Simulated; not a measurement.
# Ionisation energy and size from Ni⁺ to Kr⁺

How do ionisation energy and radius run along this set of elements? Each needs two runs, the species and its ion; the difference of their energies is the Δ-SCF value.

Method: Dirac Kohn-Sham, LDA (Slater exchange, Perdew-Wang correlation), spin-unpolarised, spherical densities, point nucleus; open shells are shared between the two j in proportion to 2j + 1. Code: a radial shooting solver on a logarithmic mesh, Libxc functionals.

**What was measured.**

NIST Atomic Spectra Database reports: ionisation energy of Ni⁺ 18.1688 eV; ionisation energy of Cu⁺ 20.2924 eV; ionisation energy of Zn⁺ 17.9644 eV; ionisation energy of Ga⁺ 20.5151 eV; ionisation energy of Ge⁺ 15.9346 eV; ionisation energy of As⁺ 18.5892 eV; ionisation energy of Se⁺ 21.196 ± 0.01 eV; ionisation energy of Br⁺ 21.591 eV.

How close the calculation comes is told below.

### 1 The atom as given

| Quantity | Value |
| --- | --- |
| species | Ni⁺, Cu⁺, Zn⁺, Ga⁺, Ge⁺, As⁺, Se⁺, Br⁺, Kr⁺ |
| runs | 18, each species and its next ion |

In the logs a row gives level, spin channel, occupation and eigenvalue; Etot, Ekin, Encl (electron-nucleus), Eh (Hartree) and Exc are energies, all in hartree; err is the last residual, it the number of iterations.

### 2 Ni⁺, [Ar] 3d9

Input:

```text
Z 28
configuration [Ar] 3d9
relativity Dirac
functional lda,pw
spin unpolarised
j_filling average
nucleus point
c 137.035999084
```

Log:

```text
1s1/2   1   2.0000        -301.21847893
2s1/2   1   2.0000         -36.09160279
2p1/2   1   2.0000         -31.53935394
2p3/2   1   4.0000         -30.89804966
3s1/2   1   2.0000          -4.18347177
3p1/2   1   2.0000          -2.80146058
3p3/2   1   4.0000          -2.72112237
3d3/2   1   3.6000          -0.49366398
3d5/2   1   5.4000          -0.48548969
Etot -1517.8611091886692
Ekin 1541.7097148978805
Encl -3645.7775690652807
Eh 647.025239706197
Exc -60.81849472746593
err 2.130488036123376e-09
it 17
```

The top filled level is 3d5/2, -13.211 eV.

Radial moments (bohr):

```
level  occupation  energy (eV)     <r>  outermost maximum (interpolated)  90 % within  nodes
2s1/2           2      -982.10  0.2452                             0.205        0.380      1
2p1/2           2      -858.23  0.2133                             0.163        0.350      0
2p3/2           4      -840.78  0.2165                             0.166        0.354      0
3s1/2           2      -113.84  0.7452                             0.641         1.12      2
3p1/2           2      -76.232  0.7790                             0.643         1.21      1
3p3/2           4      -74.046  0.7897                             0.651         1.22      1
3d3/2         3.6      -13.433   1.066                             0.634         1.92      0
3d5/2         5.4      -13.211   1.075                             0.637         1.94      0
```

Radial density 4πr²ρ:

```
r (bohr)  4πr²ρ (e/bohr)
 0.00179          0.6208
 0.00258           1.220
 0.00376           2.385
 0.00543           4.465
 0.00785           8.018
  0.0114           13.71
  0.0165           21.24
  0.0239           29.13
  0.0348           33.86
  0.0502           32.10
  0.0726           27.35
   0.106           29.41
   0.153           37.44
   0.221           33.94
   0.321           19.25
   0.464           17.33
   0.671           20.31
   0.977           12.66
    1.41           4.627
    2.04           1.316
    2.97          0.2754
    4.29         0.03043
```

### 3 Ni²⁺, [Ar] 3d8

Input: that of step 2 with these lines changed.

```diff
@@ -1,3 +1,3 @@
 Z 28
-configuration [Ar] 3d9
+configuration [Ar] 3d8
 relativity Dirac
```

Log:

```text
1s1/2   1   2.0000        -301.82527161
2s1/2   1   2.0000         -36.71112137
2p1/2   1   2.0000         -32.15729135
2p3/2   1   4.0000         -31.51613439
3s1/2   1   2.0000          -4.78654877
3p1/2   1   2.0000          -3.40013853
3p3/2   1   4.0000          -3.31877342
3d3/2   1   3.2000          -1.06046584
3d5/2   1   4.8000          -1.05139677
Etot -1517.1004001454721
Ekin 1540.9920901083092
Encl -3628.887223440882
Eh 631.1122619418959
Exc -60.317528754795276
err 2.6285395359041616e-09
it 16
```

E(Ni²⁺) − E(Ni⁺) = 20.700 eV.

### 4 Cu⁺, [Ar] 3d10

Input: that of step 3 with these lines changed.

```diff
@@ -1,3 +1,3 @@
-Z 28
-configuration [Ar] 3d8
+Z 29
+configuration [Ar] 3d10
 relativity Dirac
```

Log:

```text
1s1/2   1   2.0000        -324.85686499
2s1/2   1   2.0000         -39.26526539
2p1/2   1   2.0000         -34.48070712
2p3/2   1   4.0000         -33.72909426
3s1/2   1   2.0000          -4.51299522
3p1/2   1   2.0000          -3.03060641
3p3/2   1   4.0000          -2.93558254
3d3/2   1   4.0000          -0.52080806
3d5/2   1   6.0000          -0.51072434
Etot -1652.0061546524971
Ekin 1679.943792471373
Encl -3976.072202012551
Eh 708.9100317922109
Exc -64.78777690353004
err 3.63864583530909e-09
it 17
```

The top filled level is 3d5/2, -13.898 eV.

### 5 Cu²⁺, [Ar] 3d9

Input: that of step 4 with these lines changed.

```diff
@@ -1,3 +1,3 @@
 Z 29
-configuration [Ar] 3d10
+configuration [Ar] 3d9
 relativity Dirac
```

Log:

```text
1s1/2   1   2.0000        -325.48324065
2s1/2   1   2.0000         -39.90393762
2p1/2   1   2.0000         -35.11780523
2p3/2   1   4.0000         -34.36634895
3s1/2   1   2.0000          -5.13617577
3p1/2   1   2.0000          -3.64961285
3p3/2   1   4.0000          -3.55349268
3d3/2   1   3.6000          -1.10853353
3d5/2   1   5.4000          -1.09744761
Etot -1651.2090636802138
Ekin 1679.1913439320713
Encl -3958.0065946956365
Eh 691.8713419673315
Exc -64.2651548839803
err 5.675263159063836e-09
it 15
```

Ionisation energy of Cu⁺: 21.690 eV.

### 6 Zn⁺, [Ar] 3d10 4s1

Input: that of step 5 with these lines changed.

```diff
@@ -1,3 +1,3 @@
-Z 29
-configuration [Ar] 3d9
+Z 30
+configuration [Ar] 3d10 4s1
 relativity Dirac
```

Log:

```text
1s1/2   1   2.0000        -349.64926351
2s1/2   1   2.0000         -42.82566924
2p1/2   1   2.0000         -37.80309430
2p3/2   1   4.0000         -36.92765225
3s1/2   1   2.0000          -5.08396590
3p1/2   1   2.0000          -3.49384978
3p3/2   1   4.0000          -3.38088671
3d3/2   1   4.0000          -0.74735776
3d5/2   1   6.0000          -0.73410224
4s1/2   1   1.0000          -0.52699997
Etot -1793.0111712531323
Ekin 1825.5961816658778
Encl -4318.3999695760685
Eh 768.3936598009564
Exc -68.60104314389778
err 3.4667017435271555e-09
it 15
```

The top filled level is 4s1/2, -14.340 eV.

### 7 Zn²⁺, [Ar] 3d10

Input: that of step 6 with these lines changed.

```diff
@@ -1,3 +1,3 @@
 Z 30
-configuration [Ar] 3d10 4s1
+configuration [Ar] 3d10
 relativity Dirac
```

Log:

```text
1s1/2   1   2.0000        -350.06583506
2s1/2   1   2.0000         -43.23037086
2p1/2   1   2.0000         -38.20890189
2p3/2   1   4.0000         -37.33332925
3s1/2   1   2.0000          -5.49643527
3p1/2   1   2.0000          -3.90654866
3p3/2   1   4.0000          -3.79377802
3d3/2   1   4.0000          -1.15550938
3d5/2   1   6.0000          -1.14210334
Etot -1792.321625916033
Ekin 1824.9004615924212
Encl -4305.558041231826
Eh 756.7001514895037
Exc -68.36419776613218
err 4.224710832213012e-09
it 16
```

Ionisation energy of Zn⁺: 18.763 eV.

### 8 Ga⁺, [Ar] 3d10 4s2

Input: that of step 7 with these lines changed.

```diff
@@ -1,3 +1,3 @@
-Z 30
-configuration [Ar] 3d10
+Z 31
+configuration [Ar] 3d10 4s2
 relativity Dirac
```

Log:

```text
1s1/2   1   2.0000        -375.43872063
2s1/2   1   2.0000         -46.59555212
2p1/2   1   2.0000         -41.33124063
2p3/2   1   4.0000         -40.31711062
3s1/2   1   2.0000          -5.72405245
3p1/2   1   2.0000          -4.02237798
3p3/2   1   4.0000          -3.88864619
3d3/2   1   4.0000          -1.03014162
3d5/2   1   6.0000          -1.01308669
4s1/2   1   2.0000          -0.61194700
Etot -1940.9864009867824
Ekin 1978.7924744230424
Encl -4677.331942887857
Eh 830.0344445318933
Exc -72.48137705386122
err 3.4657713325923047e-09
it 16
```

The top filled level is 4s1/2, -16.652 eV.

### 9 Ga²⁺, [Ar] 3d10 4s1

Input: that of step 8 with these lines changed.

```diff
@@ -1,3 +1,3 @@
 Z 31
-configuration [Ar] 3d10 4s2
+configuration [Ar] 3d10 4s1
 relativity Dirac
```

Log:

```text
1s1/2   1   2.0000        -375.88999547
2s1/2   1   2.0000         -47.03674164
2p1/2   1   2.0000         -41.77337824
2p3/2   1   4.0000         -40.75912683
3s1/2   1   2.0000          -6.16891523
3p1/2   1   2.0000          -4.46710149
3p3/2   1   4.0000          -4.33342353
3d3/2   1   4.0000          -1.47062452
3d5/2   1   6.0000          -1.45343327
4s1/2   1   1.0000          -0.97275085
Etot -1940.196363052162
Ekin 1977.9993140242193
Encl -4663.016270642403
Eh 817.0055939363399
Exc -72.18500037031883
err 4.501595225927596e-09
it 15
```

E(Ga²⁺) − E(Ga⁺) = 21.498 eV.

### 10 Ge⁺, [Ar] 3d10 4s2 4p1

Input: that of step 9 with these lines changed.

```diff
@@ -1,3 +1,3 @@
-Z 31
-configuration [Ar] 3d10 4s1
+Z 32
+configuration [Ar] 3d10 4s2 4p1
 relativity Dirac
```

Log:

```text
1s1/2   1   2.0000        -402.29650526
2s1/2   1   2.0000         -50.63989499
2p1/2   1   2.0000         -45.13011704
2p3/2   1   4.0000         -43.96122431
3s1/2   1   2.0000          -6.49600501
3p1/2   1   2.0000          -4.67907831
3p3/2   1   4.0000          -4.52141895
3d3/2   1   4.0000          -1.43177077
3d5/2   1   6.0000          -1.41017781
4s1/2   1   2.0000          -0.74010417
4p1/2   1   0.3333          -0.42770972
4p3/2   1   0.6667          -0.41840139
Etot -2095.7181536888097
Ekin 2139.3453557293906
Encl -5050.703605307197
Eh 892.0023567170606
Exc -76.36226082806382
err 4.6225726811187857e-10
it 16
```

The top filled level is 4p3/2, -11.385 eV.

### 11 Ge²⁺, [Ar] 3d10 4s2

Input: that of step 10 with these lines changed.

```diff
@@ -1,3 +1,3 @@
 Z 32
-configuration [Ar] 3d10 4s2 4p1
+configuration [Ar] 3d10 4s2
 relativity Dirac
```

Log:

```text
1s1/2   1   2.0000        -402.70794944
2s1/2   1   2.0000         -51.04474867
2p1/2   1   2.0000         -45.53589938
2p3/2   1   4.0000         -44.36690012
3s1/2   1   2.0000          -6.89988791
3p1/2   1   2.0000          -5.08287855
3p3/2   1   4.0000          -4.92518883
3d3/2   1   4.0000          -1.83356068
3d5/2   1   6.0000          -1.81189184
4s1/2   1   2.0000          -1.08881568
Etot -2095.140707924229
Ekin 2138.7913639164117
Encl -5037.592910520916
Eh 879.7514384069349
Exc -76.09059972665969
err 1.1764743198205444e-09
it 15
```

E(Ge²⁺) − E(Ge⁺) = 15.713 eV.

### 12 As⁺, [Ar] 3d10 4s2 4p2

Input: that of step 11 with these lines changed.

```diff
@@ -1,3 +1,3 @@
-Z 32
-configuration [Ar] 3d10 4s2
+Z 33
+configuration [Ar] 3d10 4s2 4p2
 relativity Dirac
```

Log:

```text
1s1/2   1   2.0000        -430.15104317
2s1/2   1   2.0000         -54.88645729
2p1/2   1   2.0000         -49.12737169
2p3/2   1   4.0000         -47.78641298
3s1/2   1   2.0000          -7.32197028
3p1/2   1   2.0000          -5.38662111
3p3/2   1   4.0000          -5.20153281
3d3/2   1   4.0000          -1.87803379
3d5/2   1   6.0000          -1.85115614
4s1/2   1   2.0000          -0.86728603
4p1/2   1   0.6667          -0.50608112
4p3/2   1   1.3333          -0.49337663
Etot -2257.532045969501
Ekin 2307.645707674249
Encl -5441.422017677247
Eh 956.5686149177282
Exc -80.32435088423091
err 1.1843041453344575e-09
it 15
```

Highest occupied level: 4p3/2 at -13.425 eV.

### 13 As²⁺, [Ar] 3d10 4s2 4p1

Input: that of step 12 with these lines changed.

```diff
@@ -1,3 +1,3 @@
 Z 33
-configuration [Ar] 3d10 4s2 4p2
+configuration [Ar] 3d10 4s2 4p1
 relativity Dirac
```

Log:

```text
1s1/2   1   2.0000        -430.58725182
2s1/2   1   2.0000         -55.31618077
2p1/2   1   2.0000         -49.55803166
2p3/2   1   4.0000         -48.21695843
3s1/2   1   2.0000          -7.74928818
3p1/2   1   2.0000          -5.81380349
3p3/2   1   4.0000          -5.62863353
3d3/2   1   4.0000          -2.30344463
3d5/2   1   6.0000          -2.27649073
4s1/2   1   2.0000          -1.24101090
4p1/2   1   0.3333          -0.85368156
4p3/2   1   0.6667          -0.83846497
Etot -2256.8646303957476
Ekin 2307.003557301882
Encl -5427.079642534472
Eh 943.2233748441702
Exc -80.01192000732789
err 5.564420822562366e-09
it 14
```

Ionisation energy of As⁺: 18.161 eV.

### 14 Se⁺, [Ar] 3d10 4s2 4p3

Input:

```text
Z 34
configuration [Ar] 3d10 4s2 4p3
relativity Dirac
functional lda,pw
spin unpolarised
j_filling average
nucleus point
c 137.035999084
```

Log:

```text
1s1/2   1   2.0000        -459.00534858
2s1/2   1   2.0000         -59.33346039
2p1/2   1   2.0000         -53.32130198
2p3/2   1   4.0000         -51.78965314
3s1/2   1   2.0000          -8.19898349
3p1/2   1   2.0000          -6.14243377
3p3/2   1   4.0000          -5.92613372
3d3/2   1   4.0000          -2.36672019
3d5/2   1   6.0000          -2.33373628
4s1/2   1   2.0000          -0.99493434
4p1/2   1   1.0000          -0.58396256
4p3/2   1   2.0000          -0.56720314
Etot -2426.5320518027033
Ekin 2483.8514431412386
Encl -5849.907304661996
Eh 1023.8971399569987
Exc -84.37333023894462
err 2.7448546323059784e-09
it 14
```

4p3/2 is the highest filled level (-15.434 eV).

### 15 Se²⁺, [Ar] 3d10 4s2 4p2

Input: that of step 14 with these lines changed.

```diff
@@ -1,3 +1,3 @@
 Z 34
-configuration [Ar] 3d10 4s2 4p3
+configuration [Ar] 3d10 4s2 4p2
 relativity Dirac
```

Log:

```text
1s1/2   1   2.0000        -459.46650999
2s1/2   1   2.0000         -59.78805224
2p1/2   1   2.0000         -53.77686384
2p3/2   1   4.0000         -52.24508903
3s1/2   1   2.0000          -8.65000145
3p1/2   1   2.0000          -6.59330835
3p3/2   1   4.0000          -6.37688498
3d3/2   1   4.0000          -2.81606899
3d5/2   1   6.0000          -2.78300615
4s1/2   1   2.0000          -1.39289479
4p1/2   1   0.6667          -0.95762905
4p3/2   1   1.3333          -0.93816603
Etot -2425.776505565058
Ekin 2483.122610510026
Encl -5834.279098941174
Eh 1009.4029038470903
Exc -84.02292098099987
err 2.2511710775117796e-09
it 15
```

E(Se²⁺) − E(Se⁺) = 20.559 eV.

### 16 Br⁺, [Ar] 3d10 4s2 4p4

Input:

```text
Z 35
configuration [Ar] 3d10 4s2 4p4
relativity Dirac
functional lda,pw
spin unpolarised
j_filling average
nucleus point
c 137.035999084
```

Log:

```text
1s1/2   1   2.0000        -488.86371295
2s1/2   1   2.0000         -63.98043137
2p1/2   1   2.0000         -57.71148165
2p3/2   1   4.0000         -55.96913958
3s1/2   1   2.0000          -9.12551807
3p1/2   1   2.0000          -6.94526224
3p3/2   1   4.0000          -6.69366514
3d3/2   1   4.0000          -2.89656718
3d5/2   1   6.0000          -2.85657649
4s1/2   1   2.0000          -1.12392905
4p1/2   1   1.3333          -0.66242961
4p3/2   1   2.6667          -0.64091553
Etot -2602.826427263075
Ekin 2668.1278161412697
Encl -6276.560346862998
Eh 1094.1199376086433
Exc -88.51383414999003
err 1.7982946868488031e-09
it 14
```

4p3/2 is the highest filled level (-17.440 eV).

### 17 Br²⁺, [Ar] 3d10 4s2 4p3

Input: that of step 16 with these lines changed.

```diff
@@ -1,3 +1,3 @@
 Z 35
-configuration [Ar] 3d10 4s2 4p4
+configuration [Ar] 3d10 4s2 4p3
 relativity Dirac
```

Log:

```text
1s1/2   1   2.0000        -489.34976013
2s1/2   1   2.0000         -64.45973185
2p1/2   1   2.0000         -58.19179797
2p3/2   1   4.0000         -56.44931617
3s1/2   1   2.0000          -9.60024507
3p1/2   1   2.0000          -7.41986244
3p3/2   1   4.0000          -7.16810528
3d3/2   1   4.0000          -3.36987514
3d5/2   1   6.0000          -3.32980142
4s1/2   1   2.0000          -1.54567381
4p1/2   1   1.0000          -1.06114481
4p3/2   1   2.0000          -1.03669591
Etot -2601.9831213985785
Ekin 2667.312358331826
Encl -6259.599257677994
Eh 1078.430677349076
Exc -88.12689940148655
err 4.062696800704763e-09
it 14
```

E(Br²⁺) − E(Br⁺) = 22.948 eV.

### 18 Kr⁺, [Ar] 3d10 4s2 4p5

Input:

```text
Z 36
configuration [Ar] 3d10 4s2 4p5
relativity Dirac
functional lda,pw
spin unpolarised
j_filling average
nucleus point
c 137.035999084
```

Log:

```text
1s1/2   1   2.0000        -519.73112875
2s1/2   1   2.0000         -68.82758594
2p1/2   1   2.0000         -62.29814821
2p3/2   1   4.0000         -60.32367100
3s1/2   1   2.0000         -10.10075018
3p1/2   1   2.0000          -7.79447163
3p3/2   1   4.0000          -7.50316912
3d3/2   1   4.0000          -3.46674213
3d5/2   1   6.0000          -3.41876173
4s1/2   1   2.0000          -1.25486013
4p1/2   1   1.6667          -0.74208181
4p3/2   1   3.3333          -0.71505683
Etot -2786.526227401052
Ekin 2860.6460489734964
Encl -6721.777139051794
Eh 1167.3544862353951
Exc -92.7496235581498
err 2.4884231160824923e-09
it 14
```

The top filled level is 4p3/2, -19.458 eV.

### 19 Kr²⁺, [Ar] 3d10 4s2 4p4

Input: that of step 18 with these lines changed.

```diff
@@ -1,3 +1,3 @@
 Z 36
-configuration [Ar] 3d10 4s2 4p5
+configuration [Ar] 3d10 4s2 4p4
 relativity Dirac
```

Log:

```text
1s1/2   1   2.0000        -520.24192212
2s1/2   1   2.0000         -69.33140367
2p1/2   1   2.0000         -62.80303454
2p3/2   1   4.0000         -60.82840204
3s1/2   1   2.0000         -10.59911223
3p1/2   1   2.0000          -8.29273785
3p3/2   1   4.0000          -8.00124111
3d3/2   1   4.0000          -3.96393226
3d5/2   1   6.0000          -3.91586370
4s1/2   1   2.0000          -1.70004455
4p1/2   1   1.3333          -1.16518105
4p3/2   1   2.6667          -1.13496131
Etot -2785.5948168648515
Ekin 2859.7433369624714
Encl -6703.438592485455
Eh 1150.427457372933
Exc -92.32701871480099
err 8.064366178971211e-10
it 14
```

Ionisation energy of Kr⁺: 25.345 eV.

### 20 What came out

```
species      configuration  Δ-SCF (eV)      NIST (eV)  −ε(HOMO) (eV)  its level  widest level  its <r> (bohr)
    Ni⁺           [Ar] 3d9      20.700  18.169 (exp.)         13.211      3d5/2         3d5/2            1.08
    Cu⁺          [Ar] 3d10      21.690  20.292 (exp.)         13.898      3d5/2         3d5/2            1.02
    Zn⁺      [Ar] 3d10 4s1      18.763  17.964 (exp.)         14.340      4s1/2         4s1/2            2.38
    Ga⁺      [Ar] 3d10 4s2      21.498  20.515 (exp.)         16.652      4s1/2         4s1/2            2.20
    Ge⁺  [Ar] 3d10 4s2 4p1      15.713  15.935 (exp.)         11.385      4p3/2         4p3/2            2.55
    As⁺  [Ar] 3d10 4s2 4p2      18.161  18.589 (exp.)         13.425      4p3/2         4p3/2            2.31
    Se⁺  [Ar] 3d10 4s2 4p3      20.559   21.20 (exp.)         15.434      4p3/2         4p3/2            2.13
    Br⁺  [Ar] 3d10 4s2 4p4      22.948  21.591 (exp.)         17.440      4p3/2         4p3/2            1.97
    Kr⁺  [Ar] 3d10 4s2 4p5      25.345  24.360 (exp.)         19.458      4p3/2         4p3/2            1.84
```

Reference values: NIST Atomic Spectra Database, measured. By these runs, which need not match the measured order, Kr⁺ holds its electron most tightly (25.345 eV) and Ge⁺ least (15.713 eV); the widest outer orbital is the 4p3/2 of Ge⁺. The Δ-SCF values miss the measured or semi-empirical entries by +3.7 % in the signed mean; the largest miss is +13.9 % (Ni⁺). Spin polarisation and multiplet splitting are left out, so open shells lie too high by an amount that depends on their filling. Sharing an open shell by 2j + 1 raises it above the true ground level by a part of the spin-orbit splitting, which enters the differences from NIST.

Run times: 18 timed runs behind this took 0.08 to 0.11 s of wall time each (median 0.09 s), on one thread (processor not recorded).
